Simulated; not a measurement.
# Ca: energies, forces and stress near the listed structure, part 2 of 2

How do energy, forces, pressure and gap of Ca change under random distortions, distortions that keep the symmetry, other functionals? Each case is one self-consistent run.

DFT PBEsol, scalar-relativistic, plane waves, PAW.

## (9) A distortion that keeps the symmetry

Against the listed cell: strain xx, yy, zz, yz, xz, xy = -1.5, -1.5, -1.5, +0.0, +0.0, +0.0 %.

Input file input.yaml:

```yaml
crystal:
  lattice:
    - [3.435838083, 0.0, 0.0]
    - [0.0, 3.435838083, 0.0]
    - [0.0, 0.0, 3.435838083]
  atoms:
    - { symbol: Ca, position: [0.0, 0.0, 0.0] }
basis:
  ecutwfc: 420
kpoints:
  mp_grid: { grid: [12, 12, 12] }
hamiltonian:
  xc: pbesol
scf:
  occupations: { method: gaussian, width: 0.1 }
output:
  forces: true
  stress: true
  eigenvalues: true
```

Command:

```console
dft run input.yaml --threads 1 --pin off --max-ram 1331MiB --backend cpu --events-out ev --progress --plain --runs-dir out
```

Standard output, shortened:

```text
Warning: RAYON_NUM_THREADS=1 ignored (pool sized by the plan → 1); use --threads N
[...]
Pseudopotentials: kind: paw
Pseudopotential: Ca, paw, valence charge 10, recommended cutoff 420 eV (normal), Ca.paw
Functional definition: PBEsol
[...]
Crystal: 1 atoms, lattice volume = 40.560 Å³
Basis set: ecut = 420 eV, 751 PW (Γ), exchange–correlation on 48×48×48 points (8 copies of the dense FFT grid, shifted against one another)
Bands: 9, of which v1, the nominal top of the filled ones, is band 5 counted from 1 (4 counted from 0)
Symmetry: 48 space group operations
Space group: Pm-3m (ITA 221), of the structure as read, at distance tolerance 3.4e-5 Å
k-points: 84 of 1728
[...]
SCF iter   1: F=—  HF=-1793.343014 eV  |F-HF|=—  |Δ(HF+E_count)|=         —  Δρ=2.42e-3  dr2=2.79e-3  ethr=1.77e-3  ⟨swp⟩=5.8  Hψ=6062  notcnv=0
[...]
SCF iter   6: F=-1793.342255 eV  HF=-1793.342255 eV  |F-HF|=4.77e-12  |Δ(HF+E_count)|=  3.65e-10  Δρ=1.76e-7  dr2=5.03e-12  ethr=1.15e-11  ⟨swp⟩=1.1  Hψ=2143  notcnv=0
[...]
SCF converged after 6 iterations
Free energy (F): -1793.342255 eV
[...]
E sigma→0 (E₀):  -1793.340244 eV
Entropy (-TS):   -0.004020 eV (-4.020 meV/atom)
Fermi energy:    5.065015 eV
[...]
--- Forces (eV/Å), atoms counted from 1 ---
  atom   1  Ca     0.00000000     0.00000000     0.00000000
[...]
--- Stress (GPa, compression-positive) ---
        0.137984       0.000000       0.000000
       -0.000000       0.137984       0.000000
        0.000000       0.000000       0.137984
  P = ⅓ Tr σ = 0.1380 GPa (1.380 kbar)
--- Band table (eV; the first three rows and the last of 84) ---
  k-point 0: bands = ["-36.8665", "-17.8148", "-17.8148", "-17.8148", "1.1109", "5.8568", "5.8568", "9.3649", "9.3649"]
[...]
```

Wall time 2.9 s (1 thread of an x86-64 CPU, shared host); peak memory 0.31 GiB.

## (10) A random distortion, cell strained

Against the listed cell: strain xx, yy, zz, yz, xz, xy = +4.4, +4.6, +4.9, -0.4, +0.1, +1.0 %.

Input file input.yaml:

```yaml
crystal:
  lattice:
    - [3.643273589, 0.0348865634, 0.0018489879]
    - [0.0348865634, 3.6504951076, -0.0137801925]
    - [0.0018489879, -0.0137801925, 3.6586585634]
  atoms:
    - { symbol: Ca, position: [0.0, 0.0, 0.0] }
basis:
  ecutwfc: 420
kpoints:
  mp_grid: { grid: [10, 10, 10] }
hamiltonian:
  xc: pbesol
scf:
  occupations: { method: gaussian, width: 0.1 }
output:
  forces: true
  stress: true
  eigenvalues: true
  write_density: true
  write_potential: true
  elf: true
  volumetric_format: npy
```

Command:

```console
dft run input.yaml --threads 1 --pin off --max-ram 1331MiB --backend cpu --events-out ev --progress --plain --runs-dir out
```

Standard output, shortened:

```text
Warning: RAYON_NUM_THREADS=1 ignored (pool sized by the plan → 1); use --threads N
[...]
[... 3 set-up lines as earlier in the session ...]
[...]
Crystal: 1 atoms, lattice volume = 48.654 Å³
Basis set: ecut = 420 eV, 945 PW (Γ), exchange–correlation on 50×50×50 points (8 copies of the dense FFT grid, shifted against one another)
Bands: 9, of which v1, the nominal top of the filled ones, is band 5 counted from 1 (4 counted from 0)
[... 2 set-up lines as earlier in the session ...]
k-points: 504 of 1000
[...]
SCF iter   1: F=—  HF=-1793.306496 eV  |F-HF|=—  |Δ(HF+E_count)|=         —  Δρ=3.15e-3  dr2=6.96e-3  ethr=1.77e-3  ⟨swp⟩=5.6  Hψ=36430  notcnv=0
[...]
SCF iter   6: F=-1793.305171 eV  HF=-1793.305171 eV  |F-HF|=1.99e-10  |Δ(HF+E_count)|=   2.04e-8  Δρ=9.81e-7  dr2=5.35e-10  ethr=4.12e-10  ⟨swp⟩=5.2  Hψ=24140  notcnv=0
[...]
SCF converged after 6 iterations
Free energy (F): -1793.305171 eV
[...]
E sigma→0 (E₀):  -1793.302319 eV
Entropy (-TS):   -0.005705 eV (-5.705 meV/atom)
Fermi energy:    3.888677 eV
[...]
--- Forces (eV/Å), atoms counted from 1 ---
  atom   1  Ca     0.00000000     0.00000000     0.00000000
[...]
--- Stress (GPa, compression-positive) ---
       -1.390202       0.129963       0.004967
        0.129963      -1.461308      -0.050456
        0.004967      -0.050456      -1.534472
  P = ⅓ Tr σ = -1.4620 GPa (-14.620 kbar)
--- Band table (eV; the first three rows and the last of 504) ---
  k-point 0: bands = ["-38.3999", "-19.3875", "-19.3860", "-19.3846", "0.1955", "4.6878", "4.6889", "7.5652", "7.5749"]
[...]
```

Run time: 28 s. Hardware: 1 thread of an x86-64 CPU, shared host; peak memory 0.49 GiB.

Density in a lattice plane of the grid's cell (edges 3.64 and 3.66 Å, at 0.000 of the third edge), which holds Ca.

Ten even steps from ' ' (0.04 e/Å³) to '@' (6.95 e/Å³):
```
@@%%##++--..                          ..--++##%%
##**++==::..                          ..::==++**
====--::..                              ..::--==
::::....                                  ....::
                                                
                                                
                                                
                                                
                                                
                                                
                                                
                                                
                                                
                                                
                                                
::::....                                  ....::
====--::..                              ..::--==
##**++==::..                          ..::==++**
@@%%##++--..                          ..--++##%%
@@@@%%**--..                          ..--**%%@@
```
Columns run along the first of these edges and rows up along the second, over one cell in 24 and 20 even steps from the bottom left corner. Atoms in the plane (fractional): Ca at (0.00, 0.00).

ELF in the same plane.

Ten even steps from ' ' (0.05) to '@' (0.86):
```
@@@@@@@@@@@@++::      ......      ::++@@@@@@@@@@
@@@@@@@@@@%%==..      ......      ..==%%@@@@@@@@
@@@@@@@@%%**::      ..::::::..      ::**%%@@@@@@
@@@@%%##++--..      ..------..      ..--++##%%@@
**++++--::        ..::======::..        ::--++++
::....          ..::====++++==::..          ....
              ..::==++++++++++==::..            
          ..::--==++++******++++==--::..        
  ......::----==++++**********++++==----::......
......::::--==++++**************++++==--::::....
  ......::----==++++**********++++==----::......
          ..::--==++++******++++==--::..        
              ..::==++++++++++==::..            
::....          ..::==++++====::..          ....
**++++--::        ..::======::..        ::--++++
@@@@%%##++--..      ..------..      ..--++##%%@@
@@@@@@@@%%**::      ..::::::..      ::**%%@@@@@@
@@@@@@@@@@%%==..      ......      ..==%%@@@@@@@@
@@@@@@@@@@@@++::      ......      ::++@@@@@@@@@@
%%%%@@@@@@@@**::      ......      ::**@@@@@@@@%%
```
Columns run along the first of these edges and rows up along the second, over one cell in 24 and 20 even steps from the bottom left corner. Atoms in the plane (fractional): Ca at (0.00, 0.00).

Both are smooth fields of the valence electrons: close to the nuclei they are not physical.

Outside the cores ELF peaks at 0.57 between the atoms, 2.5 Å from Ca.

## (11) Results

The summary covers parts 1 to 2.

| step | case | energy (meV/atom) | pressure (GPa) | largest force (eV/Å) | gap on the mesh (eV) |
| --- | --- | --- | --- | --- | --- |
| 2 | another functional, on a distorted cell: r2SCAN | n/a | -0.5 | 0.00 | 0.00 |
| 4 | a change within the space group | +0.0 | -1.3 | 0.00 | 0.00 |
| 6 | random moves and strain, cell strained | +15.4* | -1.5 | 0.00 | 0.00 |
| 7 | a distortion that keeps the symmetry | +14.3 | -1.5 | 0.00 | 0.00 |
| 9 | a distortion that keeps the symmetry | -28.5 | 0.1 | 0.00 | 0.00 |
| 10 | a random distortion, cell strained | +9.4* | -1.5 | 0.00 | 0.00 |

Energies are counted from step 4, with the smearing taken to zero; a star marks another k mesh, which can shift energies by itself, so starred rows don't rank against the others. Other atoms or functionals have another zero of energy (n/a). A gap of 0.00 means none on the mesh at this level.

What this shows: With one atom in the cell, moving it shifts the whole crystal, so no force arises from that. The distorted cells of the listed formula and level show no gap on the mesh.
